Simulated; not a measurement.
# C₃H₈BF: reading failed and doubtful runs

Aim: try 3 inputs for C₃H₈BF as typed, read how each ends, and find what has to change.

Computed with an electronic-structure code, Gaussian basis. Level: the settings change from run to run.

### Step 1. The molecule

The structure was relaxed beforehand with PBE0-D4 in a triple-zeta def2 set.

SMILES `CCB(C)F`, 13 atoms, charge 0, spin multiplicity 1.

Atoms are counted from 1 here; the program's logs count them from 0.

Bond lengths: C1–C2 1.522 Å, C1–H6 1.092 Å, C1–H7 1.092 Å, C1–H8 1.092 Å, C2–B3 1.565 Å, C2–H9 1.100 Å, C2–H10 1.100 Å, B3–C4 1.564 Å, B3–F5 1.338 Å, C4–H11 1.095 Å, C4–H12 1.096 Å, C4–H13 1.091 Å. Angles: C2–C1–H6 111.8°, C2–C1–H7 111.3°, C2–C1–H8 111.3°, H6–C1–H7 107.7°, H6–C1–H8 107.7°, H7–C1–H8 106.9°, C1–C2–B3 116.9°, C1–C2–H9 110.9°, C1–C2–H10 110.9°, B3–C2–H9 107.0°, B3–C2–H10 106.9°, H9–C2–H10 103.2°, C2–B3–C4 124.9°, C2–B3–F5 118.3°, C4–B3–F5 116.8°, B3–C4–H11 110.1°, B3–C4–H12 109.9°, B3–C4–H13 113.9° and more.

As a file:

```xyz
13
charge 0, multiplicity 1
C    -1.04324    1.69503   -0.08066
C     0.01883    0.70620    0.37916
B     0.03981   -0.69007   -0.32681
C     1.03859   -1.84665    0.00593
F    -0.85898   -0.92839   -1.28894
H    -0.98141    2.63993    0.46397
H    -0.94217    1.91811   -1.14512
H    -2.04829    1.29296    0.06538
H    -0.06030    0.51974    1.45989
H     1.02589    1.13454    0.27086
H     1.58611   -2.14262   -0.89559
H     0.48444   -2.73729    0.32289
H     1.76113   -1.59630    0.78376
```

### Step 2. Input 1

Input file in.yaml:

```yaml
crystal:
  periodic: [false, false, false]
  atoms:
    - {symbol: C, position_ang: [-1.971441, 3.203143, -0.152431]}
    - {symbol: C, position_ang: [0.035585, 1.334517, 0.716503]}
    - {symbol: B, position_ang: [0.075231, -1.304035, -0.617573]}
    - {symbol: C, position_ang: [1.962657, -3.489664, 0.011206]}
    - {symbol: F, position_ang: [-1.623247, -1.754409, -2.435751]}
    - {symbol: H, position_ang: [-1.854604, 4.988757, 0.876769]}
    - {symbol: H, position_ang: [-1.780446, 3.624707, -2.163961]}
    - {symbol: H, position_ang: [-3.870709, 2.443352, 0.123543]}
    - {symbol: H, position_ang: [-0.113943, 0.982171, 2.758786]}
    - {symbol: H, position_ang: [1.938653, 2.143975, 0.511845]}
    - {symbol: H, position_ang: [2.997316, -4.048962, -1.692426]}
    - {symbol: H, position_ang: [0.915452, -5.172737, 0.610174]}
    - {symbol: H, position_ang: [3.328049, -3.016573, 1.481097]}
basis:
  gaussian: {orbitals: def2-SVPD}
hamiltonian: {xc: {name: LC-wPBE}}
output: {forces: true}
```

Started as:

```console
$ dft run in.yaml --threads 4 --pin off --events-out ev --progress --plain --max-ram 10444MiB
```

The log of the run (excerpt; [...] marks lines left out):

```text
Functional definition: LC-wPBE
  name "LC-wPBE"
  cite "Vydrov & Scuseria, J. Chem. Phys. 125, 234109 (2006) doi:10.1063/1.2409292"
  cite "Heyd & Scuseria, J. Chem. Phys. 120, 7274 (2004) doi:10.1063/1.1668634"
  cite "Ernzerhof & Perdew, J. Chem. Phys. 109, 3313 (1998) doi:10.1063/1.476928"
  cite "Perdew, Burke & Ernzerhof, Phys. Rev. Lett. 77, 3865 (1996) doi:10.1103/PhysRevLett.77.3865"
  parent pbe
[...]
1363 factors; their error is unknown
719 factors; integrals over basis functions are off by at most 4.5e-5 eV
[...]
mean field -6574.93375524 eV, -241.6243588549 hartree, gradient 3.2e-5 eV, S^2 0.000000; 0 other end points of the search recorded, 0 dependent functions left out
[...]
reference -6574.93375525 eV, -241.6243588553 hartree; 20, 20 occupied and 147, 147 virtual orbitals, 1363 factors
Total energy: -6574.93375525 eV, -241.6243588553 hartree
Atom 0 at    -1.971441     3.203143    -0.152431 Å, force    -2.065457     1.678208    -1.020706 eV/Å
Atom 1 at     0.035585     1.334517     0.716503 Å, force     1.915493     0.928150     2.224901 eV/Å
Atom 2 at     0.075231    -1.304035    -0.617573 Å, force    -1.028737    -0.481762    -1.208187 eV/Å
Atom 3 at     1.962657    -3.489664     0.011206 Å, force     1.476038    -2.207966     0.270868 eV/Å
Atom 4 at    -1.623247    -1.754409    -2.435751 Å, force     2.016088     0.545736     2.163911 eV/Å
Atom 5 at    -1.854604     4.988757     0.876769 Å, force    -0.084010    -3.302627    -1.782765 eV/Å
Atom 6 at    -1.780446     3.624707    -2.163961 Å, force    -0.237578    -0.878180     3.723227 eV/Å
Atom 7 at    -3.870709     2.443352     0.123543 Å, force     3.582649     1.281473    -0.457891 eV/Å
Atom 8 at    -0.113943     0.982171     2.758786 Å, force     0.340434     0.612281    -3.693923 eV/Å
Atom 9 at     1.938653     2.143975     0.511845 Å, force    -3.415920    -1.513411     0.419001 eV/Å
Atom 10 at     2.997316    -4.048962    -1.692426 Å, force    -1.878271     1.059207     3.083314 eV/Å
Atom 11 at     0.915452    -5.172737     0.610174 Å, force     1.872113     3.081196    -1.066620 eV/Å
Atom 12 at     3.328049    -3.016573     1.481097 Å, force    -2.492841    -0.802306    -2.655129 eV/Å
Dipole moment:     0.536060     1.026266     1.038556 e Å
```

Wall time 2 s (4 threads of Intel Xeon at 2.60GHz, shared host).

Diagnosis: It ended without an error, which proves nothing about the input. The coordinates are in bohr but typed as ångström. The shortest distance is 2.06 Å (C4–H13), against 1.09 Å in the relaxed molecule. Its energy is no property of the relaxed molecule. Cure: take the coordinates from the file in ångström.

### Step 3. Input 2

Input file in.yaml:

```yaml
crystal:
  periodic: [false, false, false]
  atoms:
    - {symbol: C, position_ang: [-1.043241, 1.695030, -0.080663]}
    - {symbol: C, position_ang: [0.018831, 0.706196, 0.379157]}
    - {symbol: B, position_ang: [0.039810, -0.690065, -0.326806]}
    - {symbol: C, position_ang: [1.038593, -1.846650, 0.005930]}
    - {symbol: F, position_ang: [-0.858985, -0.928393, -1.288943]}
    - {symbol: H, position_ang: [-0.981414, 2.639935, 0.463966]}
    - {symbol: H, position_ang: [-0.942171, 1.918111, -1.145118]}
    - {symbol: H, position_ang: [-2.048290, 1.292965, 0.065376]}
    - {symbol: H, position_ang: [-0.060296, 0.519742, 1.459886]}
    - {symbol: H, position_ang: [1.025890, 1.134542, 0.270857]}
    - {symbol: H, position_ang: [1.586111, -2.142618, -0.895593]}
    - {symbol: H, position_ang: [0.484436, -2.737294, 0.322890]}
    - {symbol: H, position_ang: [1.761127, -1.596301, 0.783762]}
basis:
  gaussian: {orbitals: "6-31G*"}
magnetization: {spin_polarized: true, initial_magnetization: 1}
hamiltonian: {xc: {name: r2SCAN}, dispersion: rvv10}
```

Launched as before.

The log of the run:

```text
Error: a molecule whose nuclei and cores have a total charge of 40 cannot have a net charge of 0 together with 1 unpaired electrons
```

It took 0.05 s on 4 threads of Intel Xeon at 2.60GHz, shared host.

Diagnosis: The program refused the input. The number of unpaired electrons doesn't fit the electron count. Fix: make charge and initial_magnetization agree: an even electron count takes an even number of unpaired electrons.

### Step 4. Input 3

Input file in.yaml:

```yaml
crystal:
  periodic: [false, false, false]
  atoms:
    - {symbol: C, position_ang: [-1.043241, 1.695030, -0.080663]}
    - {symbol: C, position_ang: [0.018831, 0.706196, 0.379157]}
    - {symbol: B, position_ang: [0.039810, -0.690065, -0.326806]}
    - {symbol: C, position_ang: [1.038593, -1.846650, 0.005930]}
    - {symbol: F, position_ang: [-0.858985, -0.928393, -1.288943]}
    - {symbol: H, position_ang: [-0.981414, 2.639935, 0.463966]}
    - {symbol: H, position_ang: [-0.942171, 1.918111, -1.145118]}
    - {symbol: H, position_ang: [-2.048290, 1.292965, 0.065376]}
    - {symbol: H, position_ang: [-0.060296, 0.519742, 1.459886]}
    - {symbol: H, position_ang: [1.025890, 1.134542, 0.270857]}
    - {symbol: H, position_ang: [1.586111, -2.142618, -0.895593]}
    - {symbol: H, position_ang: [0.484436, -2.737294, 0.322890]}
    - {symbol: H, position_ang: [1.761127, -1.596301, 0.783762]}
basis:
  gaussian: {orbitals: aug-cc-pVDZ}
total_charge: 1
magnetization: {spin_polarized: true, initial_magnetization: 1}
hamiltonian: {xc: {name: PBE1PBE}, pseudopotentials: {relativity: scalar}}
scf: {lower_state_search: off}
```

The command is unchanged.

The log of the run:

```text
Error: YAML parse error: error: line 21 column 19: hamiltonian.xc: no functional is named "PBE1PBE"; the names, which are not case-sensitive, are SVWN5, SPW92, PBE, PBE0, PBEsol, revPBE, revPBE0, RPBE, rPW86-PBE, HSE06, wPBEh, LC-wPBE, HISS, HF, BLYP, B3LYP, B3LYP5, BHLYP, CAM-B3LYP, r2SCAN, r2SCANh, r2SCAN0, r2SCAN50, B97, wB97, wB97X, wB97X-V, B97M-V, wB97M-V, B2PLYP, B2GP-PLYP, PBE0-DH, PBE-QIDH
  --> <input>:21:19
   |
19 | total_charge: 1
20 | magnetization: {spin_polarized: true, initial_magnetization: 1}
21 | hamiltonian: {xc: {name: PBE1PBE}, pseudopotentials: {relativity: scalar}}
   |                   ^ hamiltonian.xc: no functional is named "PBE1PBE"; the names, which are not case-sensitive, are SVWN5, SPW92, PBE, PBE0, PBEsol, revPBE, revPBE0, RPBE, rPW86-PBE, HSE06, wPBEh, LC-wPBE, HISS, HF, BLYP, B3LYP, B3LYP5, BHLYP, CAM-B3LYP, r2SCAN, r2SCANh, r2SCAN0, r2SCAN50, B97, wB97, wB97X, wB97X-V, B97M-V, wB97M-V, B2PLYP, B2GP-PLYP, PBE0-DH, PBE-QIDH
22 | scf: {lower_state_search: off}
   |
```

Wall time 0.05 s (4 threads of Intel Xeon at 2.60GHz, shared host).

**Diagnosis.** The program refused the input. The method's name isn't one that the program takes here. It also asks for charge 1 and multiplicity 2, another species or state than the molecule above. To mend it, name a functional that the program knows, and set charge and spin to those of the species named.

### Step 5. How the tries ended

```tsv
input	level	ended	cause	time
1	LC-wPBE/def2-SVPD	converged	the coordinates are in bohr but typed as ångström	2 s
2	r2SCAN/6-31G*	refused	the number of unpaired electrons doesn't fit the electron count	0.05 s
3	PBE1PBE/aug-cc-pVDZ	refused	the method's name isn't one that the program takes here	0.05 s
```

1 converged, 2 refused. A refusal costs next to no computing time. The dangerous case is the input that converges on a wrong geometry, charge, spin, basis or grid: often only a look at the input shows it.
